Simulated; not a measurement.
**Sn3Se: a relaxation**

Aim: relax the cell and atoms of Sn3Se.

Computed with an electronic-structure code (DFT PBEsol, scalar-relativistic, plane waves, PAW, unless a step's input says otherwise).

2 further runs of the same task are left out: 2 that didn't finish.

## Step 1: The system as given

The structure is cubic, space group Fm-3m (No. 225). The conventional cell has a = 7.466 Å, b = 7.466 Å, c = 7.466 Å, α = 90.00°, β = 90.00°, γ = 90.00°. Sn (site symmetry -43m) is surrounded by 4 Sn at 3.23 Å and 4 Se at 3.23 Å. Sn (site symmetry m-3m) has 8 Sn at 3.23 Å as nearest neighbours. Around Se (site symmetry m-3m) lie 8 Sn at 3.23 Å.

As a file:

```
Sn Se
1.0
     0.00000    3.73314    3.73314
     3.73314    0.00000    3.73314
     3.73314    3.73314    0.00000
Sn Se
3 1
Direct
  0.25000 0.25000 0.25000
  0.75000 0.75000 0.75000
  0.50000 0.50000 0.50000
  0.00000 0.00000 0.00000
```

Source of the structure: the Materials Project (structure only).

## Step 2: Quick check of gap, pressure and forces

input.yaml reads:

```yaml
crystal:
  lattice:
    - [0.0, 3.733138, 3.733138]
    - [3.733138, 0.0, 3.733138]
    - [3.733138, 3.733138, 0.0]
  atoms:
    - { symbol: Sn, position: [0.25, 0.25, 0.25] }
    - { symbol: Sn, position: [0.75, 0.75, 0.75] }
    - { symbol: Sn, position: [0.5, 0.5, 0.5] }
    - { symbol: Se, position: [0.0, 0.0, 0.0] }
basis:
  ecutwfc: 420
kpoints:
  mp_grid: { grid: [4, 4, 4] }
hamiltonian:
  xc: pbesol
scf:
  occupations: { method: gaussian, width: 0.1 }
output:
  forces: true
  stress: true
  eigenvalues: true
```

The run is started by

```sh
> dft run input.yaml --threads 1 --pin off --max-ram 2560MiB --backend cpu --events-out ev --progress --plain --runs-dir out
```

Log, cut to the lines that bear on the results:

```text
[...]
SCF converged after 7 iterations
Free energy (F): -23273.379401 eV
[...]
E sigma→0 (E₀):  -23273.366297 eV
Entropy (-TS):   -0.026207 eV (-6.552 meV/atom)
Fermi energy:    10.544054 eV
[...]
--- Forces (eV/Å), atoms counted from 1 ---
  atom   1  Sn     0.00000000     0.00000000    -0.00000000
  atom   2  Sn    -0.00000000     0.00000000     0.00000000
  atom   3  Sn     0.00000000    -0.00000000     0.00000000
  atom   4  Se    -0.00000000     0.00000000     0.00000000
[...]
--- Stress (GPa, compression-positive) ---
       -3.750425      -0.000000       0.000000
        0.000000      -3.750425       0.000000
        0.000000      -0.000000      -3.750425
  P = ⅓ Tr σ = -3.7504 GPa (-37.504 kbar)
--- Band table (eV; the first three rows and the last of 8) ---
[...]
```

Wall time 1.2 s (1 thread of Intel Xeon 6975P-C (Granite Rapids), shared host); peak memory 0.4 GiB.

The probe gives pressure -3.8 GPa, largest force 0.00 eV/Å, gap on this mesh none (metal). The gap decides the next run's mesh: 10×10×10 points.

(Continued in part 2 of 2.)
